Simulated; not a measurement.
# AgRh (P-6m2): equation of state

Aim: energy against volume of AgRh in PBEsol, for its equilibrium volume and stiffness.

Everything below comes from runs of the program. Logs are shortened: lines on timing, memory, paths and dates and some standing lists are left out, and cuts for length are marked.

## (1) Starting point

Symmetry: P-6m2, No. 187, hexagonal system. The conventional cell has a = 2.778 Å, b = 2.778 Å, c = 4.809 Å, α = 90.00°, β = 90.00°, γ = 120.00°. Ag (site symmetry -6m2) has 6 Ag at 2.78 Å and 6 Rh at 2.89 Å as nearest neighbours. Rh (site symmetry -6m2) is surrounded by 6 Rh at 2.78 Å and 6 Ag at 2.89 Å.

The cell comes from a database or a generator and needn't be the stable form of this composition.

## (2) Single point, PBEsol, 15.10 Å³/atom (volume scaled by 0.94)

File input.yaml:

```yaml
crystal:
  lattice:
    - [2.7208868163, 0.0, 0.0]
    - [-1.3604434081, 2.3563571037, 0.0]
    - [0.0, 0.0, 4.7104397215]
  atoms:
    - { symbol: Ag, position: [0.0, 0.0, 0.5] }
    - { symbol: Rh, position: [0.6666666667, 0.3333333333, 0.0] }
hamiltonian:
  xc: pbesol
  pseudopotentials: { kind: paw }
kpoints:
  mp_grid: { grid: [11, 11, 6] }
scf:
  occupations: { method: fermi_dirac, width: 0.05 }
output:
  forces: true
  stress: true
  eigenvalues: true
```

Potentials or basis: built-in PAW.

Launch:

```bash
> dft run input.yaml --threads 2 --pin off --max-ram 5632MiB --backend cpu --events-out ev --progress --plain --runs-dir out
```

What it wrote:

```text
Warning: RAYON_NUM_THREADS=2 ignored (pool sized by the plan → 2); use --threads N
Engine: dft, aarch64-unknown-linux-gnu
Pseudopotentials: kind: paw
Pseudopotential: Ag, paw, valence charge 19, recommended cutoff 420 eV (normal), Ag.paw
Pseudopotential: Rh, paw, valence charge 17, recommended cutoff 420 eV (normal), Rh.paw
Functional definition: PBEsol
  exchange = pbesol_x
  correlation = pbesol_c
Crystal: 2 atoms, lattice volume = 30.200 Å³
Basis set: ecut = 420 eV, 597 PW (Γ), exchange–correlation on 40×40×64 points (8 copies of the dense FFT grid, shifted against one another)
Bands: 22, of which v1, the nominal top of the filled ones, is band 18 counted from 1 (17 counted from 0)
Symmetry: 12 space group operations
Space group: P-6m2 (ITA 187), of the structure as read, at distance tolerance 3.1e-5 Å
k-points: 64 of 726 (time reversal used)
Non-local potential: Ag, projectors of the file, l = 0: 3, l = 1: 2, l = 2: 2, l = 3: 1
Non-local potential: Rh, projectors of the file, l = 0: 3, l = 1: 2, l = 2: 2, l = 3: 1
PAW form: soft (Blöchl's): semilocal exchange-correlation on the pseudo side does not see the compensation charge
PAW frozen core: Ag, regenerated for the run's functional, and the local potential with it (the file was generated under x = pbe(κ = 0.804, μ = 0.2195149727645171), c = pbe(β = 0.06672455060314922))
PAW frozen core: Rh, regenerated for the run's functional, and the local potential with it (the file was generated under x = pbe(κ = 0.804, μ = 0.2195149727645171), c = pbe(β = 0.06672455060314922))
PAW one-centre angular grid: Ag, 590 points (default); XC on 64 Gauss nodes
PAW one-centre angular grid: Rh, 590 points (default); XC on 64 Gauss nodes
Initial density: superposition of atomic densities (neutral atoms: chi_scale 0, normalization atom), corrected by the library's trained network
Initial wavefunctions: pseudopotential atomic-orbital guess
Functional: x = pbesol(κ = 0.804, μ = 0.12345679012345678), c = pbesol(β = 0.046)
SCF iter   1: F=—  HF=-13860.458794 eV  |F-HF|=—  |Δ(HF+E_count)|=         —  Δρ=1.51e-2  dr2=3.98e-2  ethr=1.77e-3  ⟨swp⟩=5.0  Hψ=5441  notcnv=0
preconditioner: auto → Kerker (q_TF=auto, 2.809 Å⁻¹)  [metal: Δε(μ)=0.049 eV  Ē_g=9.542 eV  σ=0.050 eV  W_gap=0.24  n_scr=10 (ndim 8)  ℏωp=30.2 eV  f_vac=0.000  D(μ)=2.67/eV (n_scr^D=34)]
SCF iter   2: F=—  HF=-13860.450983 eV  |F-HF|=—  |Δ(HF+E_count)|=   7.81e-3  Δρ=5.83e-3  dr2=4.26e-3  ethr=1.11e-4  ⟨swp⟩=2.5  Hψ=2480  notcnv=0
SCF iter   3: F=—  HF=-13860.449550 eV  |F-HF|=—  |Δ(HF+E_count)|=   1.43e-3  Δρ=1.57e-3  dr2=5.41e-4  ethr=1.18e-5  ⟨swp⟩=2.6  Hψ=2305  notcnv=0
SCF iter   4: F=—  HF=-13860.449422 eV  |F-HF|=—  |Δ(HF+E_count)|=   1.27e-4  Δρ=4.81e-4  dr2=9.22e-5  ethr=1.50e-6  ⟨swp⟩=1.1  Hψ=1478  notcnv=0
SCF iter   5: F=—  HF=-13860.449389 eV  |F-HF|=—  |Δ(HF+E_count)|=   3.36e-5  Δρ=2.25e-4  dr2=3.97e-5  ethr=2.56e-7  ⟨swp⟩=2.2  Hψ=2119  notcnv=0
SCF iter   6: F=—  HF=-13860.449381 eV  |F-HF|=—  |Δ(HF+E_count)|=   7.33e-6  Δρ=7.56e-5  dr2=1.43e-6  ethr=1.10e-7  ⟨swp⟩=1.1  Hψ=1417  notcnv=0
SCF iter   7: F=-13860.449381 eV  HF=-13860.449381 eV  |F-HF|=1.33e-8  |Δ(HF+E_count)|=   2.72e-7  Δρ=1.41e-5  dr2=3.44e-8  ethr=2.78e-10  ⟨swp⟩=3.1  Hψ=6128  notcnv=0
SCF 1 converged in 7 iterations: F = -13860.449381 eV  dr2 = 3.44e-8
SCF converged after 7 iterations
Free energy (F): -13860.449381 eV
Harris-Foulkes:  -13860.449381 eV  (|F-HF|=1.33e-8)
Internal energy: -13860.425538 eV  (E = F + TS)
E sigma→0 (E₀):  -13860.437459 eV
Entropy (-TS):   -0.023843 eV (-11.922 meV/atom)
Fermi energy:    19.415987 eV
--- Per-component energies (eV) ---
  E_band       = -310.819622
  E_kinetic    = 1100.718574
  E_local      = -3712.712028  (includes V_loc(G=0)·N_el)
  E_nonlocal   = 440.195986
  E_hartree    = 1528.065921
  E_xc         = -404.138533
  E_vxc        = -512.137391  (∫ρ·V_xc dr)
  E_paw        = -7358.571099  (= ΣΔE_a)
  E_vpaw       = -683.010469  (= ΣTr[D̂ρ^β])
  E_aug_tail   = 0.001134  (compensation charges beyond the density's cutoff)
  E_ewald      = -5454.584434
  E_core_change = 0.598939  (= ΣΔE_core)
  E_smearing   = -0.023843  (= −TS)
  E_closure    = 0.000000  (closes the sum)
  Σ components = -13860.449381   (vs F -13860.449381, Δ=0.00e0)
--- Forces (eV/Å), atoms counted from 1 ---
  atom   1  Ag    -0.00000000     0.00000000     0.00000000
  atom   2  Rh    -0.00000000     0.00000000     0.00000000
  max |Σ_I F_I| component: 3.70e-17 eV/Å
--- Stress (GPa, compression-positive) ---
       -0.218669       0.000000       0.000000
        0.000000      -0.218669       0.000000
        0.000000       0.000000      -2.196288
  P = ⅓ Tr σ = -0.8779 GPa (-8.779 kbar)
--- Band table (eV; the first three rows and the last of 64) ---
  k-point 0: bands = ["-72.1728", "-58.5167", "-35.6622", "-35.5530", "-35.5530", "-26.2886", "-26.2253", "-26.2253", "11.7336", "13.2968", "14.9758", "14.9758", "15.9014", "16.2762", "16.2762", "17.4526", "17.4526", "19.3819", "19.5617", "19.5617", "25.1708", "35.9907"]
  k-point 1: bands = ["-72.1728", "-58.5167", "-35.6617", "-35.5530", "-35.5530", "-26.2898", "-26.2253", "-26.2253", "11.9364", "13.3519", "14.9646", "14.9646", "15.8154", "16.2470", "16.2470", "17.5131", "17.5131", "18.5059", "19.5536", "19.5536", "26.4241", "35.3761"]
  k-point 2: bands = ["-72.1728", "-58.5168", "-35.6608", "-35.5530", "-35.5530", "-26.2922", "-26.2254", "-26.2254", "12.4213", "13.5444", "14.9439", "14.9439", "15.4974", "16.1892", "16.1892", "17.1650", "17.6369", "17.6369", "19.5316", "19.5316", "29.0004", "34.2372"]
  k-point 63: bands = ["-72.1423", "-58.4441", "-35.7512", "-35.7031", "-35.6257", "-26.6192", "-26.5232", "-26.2132", "14.1184", "14.4316", "14.7471", "14.7765", "15.2614", "16.7441", "17.3021", "17.8166", "18.2645", "19.4718", "24.4670", "25.9992", "26.9290", "28.1583"]
```

Run time: 1.6 s. Hardware: 2 threads of Arm Neoverse V2, shared host; peak memory 0.33 GiB.

What came out:

| Property | Result |
| --- | --- |
| Free energy | -13860.4494 eV |
| Pressure | -0.9 GPa |
| Band gap on the k mesh | none (metal or under the smearing width) |

Caveat: the PAW data sets come from PBE, with cores solved anew for the run's functional, which leaves a small shift of forces and pressure.

## (3) Single point, PBEsol, 15.42 Å³/atom (volume scaled by 0.96)

input.yaml, as its differences from that of step 2:

```diff
@@ -2,5 +2,5 @@
   lattice:
-    - [2.7208868163, 0.0, 0.0]
-    - [-1.3604434081, 2.3563571037, 0.0]
-    - [0.0, 0.0, 4.7104397215]
+    - [2.7400486223, 0.0, 0.0]
+    - [-1.3700243112, 2.3729517146, 0.0]
+    - [0.0, 0.0, 4.7436129252]
   atoms:
```

Potentials or basis: built-in PAW.

Launch:

```bash
> dft run input.yaml --threads 2 --pin off --max-ram 5632MiB --backend cpu --events-out ev --progress --plain --runs-dir out
```

Run time: 1.7 s. Hardware: 2 threads of Arm Neoverse V2, shared host; peak memory 0.33 GiB.

Results (log left out):

* Free energy: -13860.4383 eV
* Pressure: -4.6 GPa
* Band gap on the k mesh: none (metal or under the smearing width)

Caveat: the PAW data sets come from PBE, with cores solved anew for the run's functional, which leaves a small shift of forces and pressure.

## (4) Single point, PBEsol, 15.74 Å³/atom (volume scaled by 0.98)

input.yaml, as its differences from that of step 3:

```diff
@@ -2,5 +2,5 @@
   lattice:
-    - [2.7400486223, 0.0, 0.0]
-    - [-1.3700243112, 2.3729517146, 0.0]
-    - [0.0, 0.0, 4.7436129252]
+    - [2.7589461066, 0.0, 0.0]
+    - [-1.3794730533, 2.389317416, 0.0]
+    - [0.0, 0.0, 4.7763285309]
   atoms:
@@ -19 +19,5 @@
   eigenvalues: true
+  write_density: true
+  write_potential: true
+  elf: true
+  volumetric_format: npy
```

Launch:

```bash
> dft run input.yaml --threads 2 --pin off --max-ram 5632MiB --backend cpu --events-out ev --progress --plain --runs-dir out
```

It took 2.2 s on 2 threads of Arm Neoverse V2, shared host; peak memory 0.34 GiB.

The run converged. Its results:

```
Free energy            : -13860.4133 eV
Pressure               : -7.8 GPa
Band gap on the k mesh : none (metal or under the smearing width)
```

Caveat: the PAW data sets come from PBE, with cores solved anew for the run's functional, which leaves a small shift of forces and pressure.

## (5) Single point, PBEsol, 16.06 Å³/atom

input.yaml, as its differences from that of step 4:

```diff
@@ -2,5 +2,5 @@
   lattice:
-    - [2.7589461066, 0.0, 0.0]
-    - [-1.3794730533, 2.389317416, 0.0]
-    - [0.0, 0.0, 4.7763285309]
+    - [2.7775881998, 0.0, 0.0]
+    - [-1.3887940999, 2.4054619423, 0.0]
+    - [0.0, 0.0, 4.808602]
   atoms:
```

Potentials or basis: built-in PAW.

Launch:

```bash
> dft run input.yaml --threads 2 --pin off --max-ram 5632MiB --backend cpu --events-out ev --progress --plain --runs-dir out
```

What it wrote:

```text
Warning: RAYON_NUM_THREADS=2 ignored (pool sized by the plan → 2); use --threads N
[... 7 set-up lines as earlier in the session ...]
Crystal: 2 atoms, lattice volume = 32.128 Å³
Basis set: ecut = 420 eV, 641 PW (Γ), exchange–correlation on 40×40×72 points (8 copies of the dense FFT grid, shifted against one another)
Bands: 22, of which v1, the nominal top of the filled ones, is band 18 counted from 1 (17 counted from 0)
[... 1 set-up line as earlier in the session ...]
Space group: P-6m2 (ITA 187), of the structure as read, at distance tolerance 3.2e-5 Å
k-points: 64 of 726 (time reversal used)
[... 8 set-up lines as earlier in the session ...]
[... 20 lines left out ...]
  E_band       = -359.567014
  E_kinetic    = 1097.930039
  E_local      = -3885.071689  (includes V_loc(G=0)·N_el)
  E_nonlocal   = 440.607548
  E_hartree    = 1590.245091
  E_xc         = -402.700895
  E_vxc        = -510.205992  (∫ρ·V_xc dr)
  E_paw        = -7358.725770  (= ΣΔE_a)
  E_vpaw       = -683.307353  (= ΣTr[D̂ρ^β])
  E_aug_tail   = 0.001163  (compensation charges beyond the density's cutoff)
  E_ewald      = -5343.235140
  E_core_change = 0.598939  (= ΣΔE_core)
  E_smearing   = -0.025584  (= −TS)
  E_closure    = 0.000000  (closes the sum)
  Σ components = -13860.376298   (vs F -13860.376298, Δ=0.00e0)
--- Forces (eV/Å), atoms counted from 1 ---
  atom   1  Ag    -0.00000000    -0.00000000    -0.00000000
  atom   2  Rh     0.00000000     0.00000000     0.00000000
  max |Σ_I F_I| component: 3.70e-17 eV/Å
--- Stress (GPa, compression-positive) ---
      -10.536975       0.000000      -0.000000
        0.000000     -10.536975      -0.000000
       -0.000000      -0.000000     -10.725625
  P = ⅓ Tr σ = -10.5999 GPa (-105.999 kbar)
--- Band table (eV; the first three rows and the last of 64) ---
  k-point 0: bands = ["-73.5263", "-59.9456", "-37.0115", "-36.9311", "-36.9311", "-27.7088", "-27.7007", "-27.7007", "10.6491", "12.1649", "13.6827", "13.6827", "14.6434", "14.8607", "14.8607", "16.0934", "16.0934", "17.9930", "18.0097", "18.0097", "23.1883", "34.3513"]
  k-point 1: bands = ["-73.5263", "-59.9456", "-37.0112", "-36.9311", "-36.9311", "-27.7096", "-27.7007", "-27.7007", "10.8423", "12.2124", "13.6732", "13.6732", "14.5584", "14.8394", "14.8394", "16.1412", "16.1412", "17.1260", "18.0025", "18.0025", "24.4365", "33.7124"]
  k-point 2: bands = ["-73.5263", "-59.9457", "-37.0106", "-36.9311", "-36.9311", "-27.7111", "-27.7007", "-27.7007", "11.3100", "12.3799", "13.6554", "13.6554", "14.2311", "14.7960", "14.7960", "15.8528", "16.2402", "16.2402", "17.9837", "17.9837", "26.9701", "32.3499"]
  k-point 63: bands = ["-73.5035", "-59.8905", "-37.0880", "-37.0501", "-36.9835", "-28.0178", "-27.9406", "-27.6492", "12.9364", "13.2162", "13.5308", "13.5388", "13.9685", "15.4369", "15.9511", "16.4161", "16.7710", "17.9116", "22.7175", "24.1419", "24.9729", "26.1241"]
```

Wall time 2.4 s (2 threads of Arm Neoverse V2, shared host); peak memory 0.34 GiB.

What came out:

| Item | Value |
| --- | --- |
| Free energy | -13860.3763 eV |
| Pressure | -10.6 GPa |
| Band gap on the k mesh | none (metal or under the smearing width) |

Caveat: the PAW data sets come from PBE, with cores solved anew for the run's functional, which leaves a small shift of forces and pressure.

## (6) Single point, PBEsol, 16.39 Å³/atom (volume scaled by 1.02)

input.yaml, as its differences from that of step 5:

```diff
@@ -2,5 +2,5 @@
   lattice:
-    - [2.7775881998, 0.0, 0.0]
-    - [-1.3887940999, 2.4054619423, 0.0]
-    - [0.0, 0.0, 4.808602]
+    - [2.7959833597, 0.0, 0.0]
+    - [-1.3979916799, 2.4213926181, 0.0]
+    - [0.0, 0.0, 4.8404479744]
   atoms:
```

Potentials or basis: built-in PAW.

Launch:

```bash
> dft run input.yaml --threads 2 --pin off --max-ram 5632MiB --backend cpu --events-out ev --progress --plain --runs-dir out
```

Run time: 2.5 s. Hardware: 2 threads of Arm Neoverse V2, shared host; peak memory 0.35 GiB.

The run converged. Its results:

| Property | Result |
| --- | --- |
| Free energy | -13860.3288 eV |
| Pressure | -13.0 GPa |
| Band gap on the k mesh | none (metal or under the smearing width) |

Caveat: the PAW data sets come from PBE, with cores solved anew for the run's functional, which leaves a small shift of forces and pressure.

## (7) Single point, PBEsol, 16.71 Å³/atom (volume scaled by 1.04)

File input.yaml:

```yaml
crystal:
  lattice:
    - [2.8141396046, 0.0, 0.0]
    - [-1.4070698023, 2.4371163874, 0.0]
    - [0.0, 0.0, 4.8718803355]
  atoms:
    - { symbol: Ag, position: [0.0, 0.0, 0.5] }
    - { symbol: Rh, position: [0.6666666667, 0.3333333333, 0.0] }
hamiltonian:
  xc: pbesol
  pseudopotentials: { kind: paw }
kpoints:
  mp_grid: { grid: [11, 11, 6] }
scf:
  occupations: { method: fermi_dirac, width: 0.05 }
output:
  forces: true
  stress: true
  eigenvalues: true
```

Launch:

```bash
> dft run input.yaml --threads 2 --pin off --max-ram 5632MiB --backend cpu --events-out ev --progress --plain --runs-dir out
```

It took 1.8 s on 2 threads of Arm Neoverse V2, shared host; peak memory 0.34 GiB.

Results (log left out):

```
Free energy            : -13860.2722 eV
Pressure               : -15.1 GPa
Band gap on the k mesh : none (metal or under the smearing width)
```

Caveat: the PAW data sets come from PBE, with cores solved anew for the run's functional, which leaves a small shift of forces and pressure.

## (8) Single point, PBEsol, 17.03 Å³/atom (volume scaled by 1.06)

input.yaml, as its differences from that of step 7:

```diff
@@ -2,5 +2,5 @@
   lattice:
-    - [2.8141396046, 0.0, 0.0]
-    - [-1.4070698023, 2.4371163874, 0.0]
-    - [0.0, 0.0, 4.8718803355]
+    - [2.8320645439, 0.0, 0.0]
+    - [-1.416032272, 2.4526398402, 0.0]
+    - [0.0, 0.0, 4.9029122571]
   atoms:
```

Launch:

```bash
> dft run input.yaml --threads 2 --pin off --max-ram 5632MiB --backend cpu --events-out ev --progress --plain --runs-dir out
```

Wall time 1.8 s (2 threads of Arm Neoverse V2, shared host); peak memory 0.34 GiB.

Results (log left out):

* Free energy: -13860.2077 eV
* Pressure: -17.0 GPa
* Band gap on the k mesh: none (metal or under the smearing width)

Caveat: the PAW data sets come from PBE, with cores solved anew for the run's functional, which leaves a small shift of forces and pressure.

## (9) Equation of state, PBEsol

Potentials or basis: built-in PAW.

No new run: the results of the series are fitted here.

Results:

| Property | Result |
| --- | --- |
| Equilibrium volume | 15.03 Å³/atom (rough: see the caveat) |
| Bulk modulus at fixed shape and positions | 191 GPa (rough) |

Energy against volume, from the lowest point:
| volume (Å³/atom) | energy (meV/atom) |
| --- | --- |
| 15.100 | 0.00 |
| 15.421 | 5.55 |
| 15.743 | 18.03 |
| 16.064 | 36.54 |
| 16.385 | 60.30 |
| 16.707 | 88.60 |
| 17.028 | 120.85 |

Caveat: the minimum lies near or beyond the end of the volumes run; the cell was scaled at fixed shape and fractional positions, which overstates the stiffness of a crystal with free parameters, most of all of layers and chains.
